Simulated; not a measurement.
Geometry optimisation, DFT PBE, scalar-relativistic, plane waves, PAW.

Input file:

```yaml
crystal:
  lattice:
    - [0.0, 3.913, 3.913]
    - [3.913, 0.0, 3.913]
    - [3.913, 3.913, 0.0]
  atoms:
    - { symbol: Mg, position: [0.0, 0.0, 0.0] }
    - { symbol: O, position: [0.25, 0.25, 0.25] }
    - { symbol: Mg, position: [0.0, 0.0, 0.5] }
    - { symbol: O, position: [0.25, 0.25, 0.75] }
    - { symbol: Mg, position: [0.0, 0.5, 0.0] }
    - { symbol: O, position: [0.25, 0.75, 0.25] }
    - { symbol: Mg, position: [0.0, 0.5, 0.5] }
    - { symbol: O, position: [0.25, 0.75, 0.75] }
    - { symbol: Mg, position: [0.5, 0.0, 0.0] }
    - { symbol: O, position: [0.75, 0.25, 0.25] }
    - { symbol: Mg, position: [0.5, 0.0, 0.5] }
    - { symbol: O, position: [0.75, 0.25, 0.75] }
    - { symbol: Mg, position: [0.5, 0.5, 0.0] }
    - { symbol: O, position: [0.75, 0.75, 0.25] }
    - { symbol: Mg, position: [0.5, 0.5, 0.5] }
    - { symbol: O, position: [0.75, 0.75, 0.75] }
    - { symbol: Fe, position: [0.11684566, 1.10588187, 0.64262258], spin: 2.5 }
magnetization:
  spin_polarized: true
basis:
  ecutwfc: 420.0
kpoints:
  mp_grid: { grid: [2, 2, 2] }
hamiltonian:
  xc: pbe
  pseudopotentials: { kind: paw, paw: { folder: soft_1 } }
scf:
  occupations: { method: fermi_dirac, width: 0.02 }
  lower_state_search: "off"
relax:
  f_tol: 0.03
  max_steps: 60
  adjacent_minimum: "off"
output:
  write_density: true
  write_potential: true
  elf: true
  volumetric_format: npy
```

Run as:

```bash
$ dft run input.yaml --threads 2 --pin off --max-ram 5120MiB --backend cpu --events-out ev --progress --plain --runs-dir out
```

Task: Where does it end, and by what steps?

Result: It converged. No Hubbard correction was used and the magnetic state wasn't searched. Limits of this set-up: coarse k mesh, a small cell, in which the defect meets its images. After 13 steps the energy has fallen by 9.345 eV; O8 moved furthest, 0.85 Å. The start is strongly strained (largest force component 10 eV/Å), so its close contacts needn't be bonds. Parted: Mg1–O8 (1.96 → 2.82 Å), Mg3–O8 (1.96 → 2.82 Å), O8–Mg11 (1.96 → 2.82 Å). Joined: O8–Mg9 (3.39 → 2.33 Å).

```json
{"step": "0", "energy less start (eV)": "0.0000", "largest force component (eV/Å)": "9.931", "accepted": "yes"}
{"step": "1", "energy less start (eV)": "-5.6252", "largest force component (eV/Å)": "5.594", "accepted": "yes"}
{"step": "2", "energy less start (eV)": "-8.5734", "largest force component (eV/Å)": "1.082", "accepted": "yes"}
{"step": "3", "energy less start (eV)": "-8.6627", "largest force component (eV/Å)": "1.085", "accepted": "yes"}
{"step": "4", "energy less start (eV)": "-8.8169", "largest force component (eV/Å)": "1.663", "accepted": "yes"}
{"step": "5", "energy less start (eV)": "-8.9208", "largest force component (eV/Å)": "1.321", "accepted": "yes"}
{"step": "6", "energy less start (eV)": "-9.1782", "largest force component (eV/Å)": "0.569", "accepted": "yes"}
{"step": "7", "energy less start (eV)": "-9.2275", "largest force component (eV/Å)": "0.510", "accepted": "yes"}
{"step": "8", "energy less start (eV)": "-9.2855", "largest force component (eV/Å)": "0.514", "accepted": "yes"}
{"step": "9", "energy less start (eV)": "-9.2943", "largest force component (eV/Å)": "0.662", "accepted": "yes"}
{"step": "10", "energy less start (eV)": "-9.3186", "largest force component (eV/Å)": "0.378", "accepted": "yes"}
{"step": "11", "energy less start (eV)": "-9.3091", "largest force component (eV/Å)": "0.614", "accepted": "no"}
{"step": "12", "energy less start (eV)": "-9.3432", "largest force component (eV/Å)": "0.095", "accepted": "yes"}
{"step": "13", "energy less start (eV)": "-9.3451", "largest force component (eV/Å)": "0.004", "accepted": "yes"}
```

```xyz
17
Lattice="0.0000 3.9130 3.9130 3.9130 0.0000 3.9130 3.9130 3.9130 0.0000" Properties=species:S:1:pos:R:3
Mg 0.295 0.013 -0.017
O 2.044 2.009 1.900
Mg 1.946 1.663 -0.017
O 3.862 3.828 1.900
Mg 2.085 -0.126 1.959
O 3.982 1.889 3.952
Mg 3.949 1.923 1.986
O 5.382 4.402 3.420
Mg 0.124 1.835 2.074
O 2.087 3.784 4.037
Mg 1.946 3.926 2.246
O 3.862 5.922 3.994
Mg 2.085 1.950 4.035
O 3.982 3.870 5.933
Mg 3.921 3.787 4.035
O 5.914 5.802 5.933
Fe 6.334 3.451 4.371
```

Whether the end is a true minimum wasn't checked by a vibrational analysis.

Time of the run: 89 s on 2 threads of Arm Neoverse V1, with other jobs on the host, peak memory 0.52 GiB.
